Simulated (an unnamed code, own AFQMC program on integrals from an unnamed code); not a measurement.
# The zinc atom (singlet): quantum Monte Carlo beside coupled cluster, def2-SVP, part 2 of 2

unnamed code, Gaussian basis, and an in-house AFQMC program on its integrals; all values are calculated; def2-SVP, frozen cores. The steps go on from the part before.

## Step 10: CCSDTQ on RHF

Contents of in.yaml:

```yaml
crystal:
  periodic: [false, false, false]
  atoms:
    - {symbol: Zn, position_ang: [0.000000, 0.000000, 0.000000]}
basis:
  gaussian: {orbitals: def2-SVP}
magnetization: {spin_polarized: false}
correlation: {method: ccsdtq, electrons: outside_noble_gas}
```

Launch:

```sh
$ dft run in.yaml --threads 1 --pin off --events-out ev --progress --plain --max-ram 24576MiB --backend cuda --devices 0, --max-vram 18GiB
```

Log, shortened:

```text
Functional definition: HF
  name "HF"
  cite "Fock, Z. Phys. 61, 126 (1930) doi:10.1007/BF01340294"
  parent pbe
[...]
327 factors; integrals over basis functions are off by at most 3.9e-8 eV
[...]
mean field -48369.91203330 eV, -1777.5614809198 hartree, gradient 3.1e-7 eV, S^2 0.000000; 0 other end points of the search recorded, 0 dependent functions left out
9 core orbitals not correlated: weight in the atoms' cores, before any rotation towards them, 1.000 or more for the frozen orbitals, at most 0.000 for the correlated occupied ones
reference -48369.91203330 eV, -1777.5614809198 hartree; 6, 6 occupied and 16, 16 virtual orbitals, 327 factors
second order -7.81679314 eV of doubles, -0.00000000 eV of singles
cycle   1  -7.21511717 eV  change    6.0e-1 eV  update   8.3e-2
[...]
cycle  13  -7.69526768 eV  change    9.8e-7 eV  update   3.3e-7
Total energy: -48377.60730098 eV, -1777.8442767911 hartree
```

Run time: 8 s. Hardware: 1 × NVIDIA H100 80GB HBM3 with 1 thread of AMD EPYC 7R13 (Zen 3), shared host; peak host memory 1.5 GiB.

From the report: correlation -7.6953 eV; T1 0.012; largest double amplitude 0.13.

## Step 11: Phaseless AFQMC, CISD trial on RHF

It reads the integrals that the CCSD(T) run on this determinant wrote.

Launch:

```sh
$ afqmc ham --method phaseless --trial cisd --walkers 4000 --populations 20 --least-time 60 --time-step 0.005 --steps-per-block 50 --equilibration-blocks 40 --max-blocks 4000 --target-error 0.00013 --factor-cut 1e-05 --seed 8934 --release-times 0.24,0.5,1,1.5 --release-step 0.02 --release-every 3 --taylor-order 6
```

Log:

```text
orbitals 22  electrons 6 6  factors 173 of 237
reference energy -1777.56148093 Eh
CCSD correlation -0.27620842 Eh in 8 cycles, weight of the determinant in the CISD state 0.9196
energy of the start -1777.837709 Eh
 block  time / (1/Eh)  mean weight  energy / Eh
     1     0.250  0.9998  -1777.838769
     2     0.500  0.9999  -1777.841139
     3     0.750  1.0000  -1777.841679
     4     1.000  1.0001  -1777.842010
     5     1.250  0.9999  -1777.842642
     6     1.500  0.9999  -1777.843788
     7     1.750  1.0001  -1777.842968
     8     2.000  0.9999  -1777.843695
     9     2.250  1.0001  -1777.843156
    10     2.500  1.0001  -1777.842896
    11     2.750  0.9999  -1777.843008
    13     3.250  1.0000  -1777.843859
    15     3.750  0.9998  -1777.844397
    17     4.250  0.9999  -1777.843691
    19     4.750  1.0001  -1777.844439
    21     5.250  1.0000  -1777.843530
    23     5.750  0.9998  -1777.844512
    25     6.250  1.0003  -1777.844452
    27     6.750  0.9998  -1777.844011
    29     7.250  0.9996  -1777.843777
    31     7.750  1.0001  -1777.844127
    33     8.250  1.0002  -1777.844138
    35     8.750  1.0001  -1777.844194
    37     9.250  1.0003  -1777.843401
    39     9.750  1.0001  -1777.844364
    41    10.250  1.0001  -1777.844502
    43    10.750  0.9998  -1777.844112
    45    11.250  0.9997  -1777.844568
    47    11.750  1.0002  -1777.842977
    49    12.250  1.0002  -1777.844643
    51    12.750  0.9999  -1777.844408
    53    13.250  1.0005  -1777.844270
    55    13.750  1.0001  -1777.843728
    57    14.250  1.0002  -1777.843719
    59    14.750  1.0000  -1777.843490
    61    15.250  1.0002  -1777.843709
    63    15.750  1.0003  -1777.844268
    65    16.250  0.9997  -1777.843450
    67    16.750  0.9996  -1777.844200
    69    17.250  1.0002  -1777.844477
    71    17.750  1.0004  -1777.844089
    73    18.250  0.9996  -1777.843520
    75    18.750  0.9999  -1777.843140
    77    19.250  1.0001  -1777.844726
    79    19.750  0.9999  -1777.844159
    81    20.250  0.9998  -1777.844222
    83    20.750  1.0001  -1777.844966
    85    21.250  0.9998  -1777.843946
    87    21.750  0.9999  -1777.843452
    89    22.250  1.0001  -1777.844889
error from the spread of 20 populations
released: time / (1/Eh)  energy / Eh  error  mean overlap
  0.24  -1777.844000  0.000126  1.0007
  0.50  -1777.844073  0.000108  1.0013
  1.00  -1777.844034  0.000152  1.0026
  1.50  -1777.844226  0.000142  1.0002
energy -1777.844161 +/- 0.000111 Eh
```

Energy -48377.6042 ± 0.0030 eV. Caveats: constraint bias not in the error.

## Step 12: Phaseless AFQMC, single-determinant trial on RHF

It reads the integrals that the CCSD(T) run on this determinant wrote.

Launch:

```sh
$ afqmc ham --method phaseless --trial hf --walkers 4000 --populations 20 --least-time 40 --time-step 0.005 --steps-per-block 20 --equilibration-blocks 160 --max-blocks 4000 --target-error 0.00063 --factor-cut 1e-05 --seed 2401 --taylor-order 6
```

Log:

```text
orbitals 22  electrons 6 6  factors 173 of 237
reference energy -1777.56148093 Eh
CCSD correlation -0.27620842 Eh in 8 cycles, weight of the determinant in the CISD state 0.9196
energy of the start -1777.561481 Eh
 block  time / (1/Eh)  mean weight  energy / Eh
     1     0.100  1.0027  -1777.707951
     2     0.200  1.0032  -1777.758859
     3     0.300  1.0024  -1777.782589
     4     0.400  1.0027  -1777.800258
     5     0.500  1.0014  -1777.807612
     6     0.600  1.0007  -1777.813358
     7     0.700  1.0003  -1777.822292
     8     0.800  1.0008  -1777.824881
     9     0.900  1.0003  -1777.822032
    10     1.000  1.0006  -1777.822158
    12     1.200  0.9997  -1777.827873
    23     2.300  1.0003  -1777.843049
    34     3.400  0.9997  -1777.844488
    45     4.500  0.9999  -1777.851478
    56     5.600  0.9996  -1777.853762
    67     6.700  0.9995  -1777.840969
    78     7.800  1.0004  -1777.851414
    89     8.900  1.0008  -1777.851248
   100    10.000  1.0003  -1777.845018
   111    11.100  0.9999  -1777.851492
   122    12.200  1.0001  -1777.843368
   133    13.300  1.0006  -1777.846469
   144    14.400  1.0005  -1777.847634
   155    15.500  1.0006  -1777.845286
   166    16.600  1.0000  -1777.853018
   177    17.700  0.9993  -1777.846180
   188    18.800  1.0002  -1777.841035
   199    19.900  1.0007  -1777.847693
   210    21.000  1.0002  -1777.839314
   221    22.100  1.0000  -1777.843183
   232    23.200  0.9996  -1777.845697
   243    24.300  1.0003  -1777.844964
   254    25.400  1.0000  -1777.841549
   265    26.500  0.9999  -1777.844673
   276    27.600  0.9997  -1777.845765
   287    28.700  0.9996  -1777.842666
   298    29.800  1.0003  -1777.842836
   309    30.900  1.0001  -1777.840263
   320    32.000  0.9997  -1777.848153
   331    33.100  0.9991  -1777.848461
   342    34.200  1.0002  -1777.841178
   353    35.300  0.9998  -1777.848669
   364    36.400  0.9997  -1777.839795
   375    37.500  1.0000  -1777.855004
   386    38.600  0.9999  -1777.844782
   397    39.700  1.0001  -1777.846631
   408    40.800  1.0003  -1777.846934
   419    41.900  0.9999  -1777.853048
   430    43.000  1.0004  -1777.846744
   441    44.100  1.0001  -1777.847699
error from the spread of 20 populations
energy -1777.845527 +/- 0.000587 Eh
```

Energy -48377.6413 ± 0.0160 eV. Caveats: constraint bias not in the error.

## Step 13: Free-projection AFQMC, CISD trial on RHF

It reads the integrals that the CCSD(T) run on this determinant wrote.

Launch:

```sh
$ afqmc ham --method free --trial cisd --walkers 4000 --time-step 0.03 --max-blocks 4000 --target-error 0.00025 --factor-cut 1e-05 --seed 6829 --times 0,0.21,0.42,0.81,1.2,1.8,2.4,3 --taylor-order 8
```

Log:

```text
orbitals 22  electrons 6 6  factors 173 of 237
reference energy -1777.56148093 Eh
CCSD correlation -0.27620842 Eh in 8 cycles, weight of the determinant in the CISD state 0.9196
repeat  energy at the last time / Eh  error
    10  -1777.844120  0.000124
    20  -1777.844049  0.000126
    30  -1777.844174  0.000114
time / (1/Eh)  energy / Eh  error  mean overlap
  0.00  -1777.837698  0.000083  1.0878
  0.21  -1777.842137  0.000079  1.0873
  0.42  -1777.843141  0.000063  1.0879
  0.81  -1777.843683  0.000074  1.0899
  1.20  -1777.843918  0.000105  1.0895
  1.80  -1777.843946  0.000115  1.0931
  2.40  -1777.843914  0.000085  1.0897
  3.00  -1777.844199  0.000113  1.0893
energy -1777.844199 +/- 0.000113 Eh
```

Energy -48377.6052 ± 0.0031 eV. Caveats: remainder of the start not in the error.

## Step 14: UHF

Contents of in.yaml:

```yaml
crystal:
  periodic: [false, false, false]
  atoms:
    - {symbol: Zn, position_ang: [0.000000, 0.000000, 0.000000]}
basis:
  gaussian: {orbitals: def2-SVP}
magnetization: {spin_polarized: true, initial_magnetization: 0}
hamiltonian: {xc: hf}
output: {orbitals: {seedname: orbitals}}
```

Launch:

```sh
$ dft run in.yaml --threads 1 --pin off --events-out ev --progress --plain --max-ram 24576MiB --backend cuda --devices 0, --max-vram 18GiB
```

Log:

```text
Functional definition: HF
  name "HF"
  cite "Fock, Z. Phys. 61, 126 (1930) doi:10.1007/BF01340294"
  parent pbe
  exchange = exact_x
  correlation = 0
237 factors; integrals over basis functions are off by at most 1.1e-4 eV
mean field evaluation 1: about -48369.9120 eV, gradient 6.4e-2 eV
mean field evaluation 2: about -48369.9120 eV, gradient 6.3e-2 eV
mean field evaluation 4: about -48369.9120 eV, gradient 7.2e-5 eV
mean field -48369.91203360 eV, -1777.5614809310 hartree, gradient 7.2e-5 eV, S^2 0.000000; 0 other end points of the search recorded, 0 dependent functions left out
reference -48369.91203360 eV, -1777.5614809310 hartree; 15, 15 occupied and 16, 16 virtual orbitals, 237 factors
Total energy: -48369.91203360 eV, -1777.5614809310 hartree
```

It took 2.1 s on 1 × NVIDIA H100 80GB HBM3 with 1 thread of AMD EPYC 7R13 (Zen 3), shared host; peak host memory 1.5 GiB.

From the report: ⟨S²⟩ of the determinant 0.000 (pure singlet: 0.00).

## Step 15: AFQMC on the ladder

On the RHF determinant, counted from CCSDTQ (a yardstick, not exact):

```tsv
level	energy (eV)	from CCSDTQ (kJ/mol)	statistical error (kJ/mol)
HF	-48369.9120	+742.5	
MP2	-48377.7288	-11.7	
CCSD	-48377.4280	+17.3	
CCSD(T)	-48377.6404	-3.2	
CCSDT(Q)	-48377.5967	+1.0	
CCSDTQ	-48377.6073	0.0	
Phaseless AFQMC, CISD trial, step 0.005, 4000 walkers	-48377.6042	+0.3	0.3
Phaseless AFQMC, single-determinant trial, step 0.005, 4000 walkers	-48377.6413	-3.3	1.5
Free-projection AFQMC, CISD trial, step 0.03, 4000 walkers	-48377.6052	+0.2	0.3
```

The functionals' totals stand on their own zeros and serve differences with other points: PBE -48405.084 eV; r2SCAN -48411.913 eV; PBE0 -48405.815 eV; B3LYP -48414.102 eV; wB97M-V -48410.015 eV; B2PLYP -48403.578 eV.

## Step 16: Summary of results

What follows sums up all 2 parts.

```
                                                    quantity              value
                                  CCSD(T) on RHF from CCSDTQ        -3.2 kJ/mol
              Phaseless AFQMC, CISD trial on RHF from CCSDTQ  +0.3 ± 0.3 kJ/mol
Phaseless AFQMC, single-determinant trial on RHF from CCSDTQ  -3.3 ± 1.5 kJ/mol
        Free-projection AFQMC, CISD trial on RHF from CCSDTQ  +0.2 ± 0.3 kJ/mol
```

In words: On RHF the phaseless walk with the CISD trial lies +0.3 kJ/mol from CCSDTQ, within three error bars. Free projection has no constraint; at the last time it gives +0.2 ± 0.3 kJ/mol. Error bars are statistical and leave out the constraint, the time step and what remains of the start.
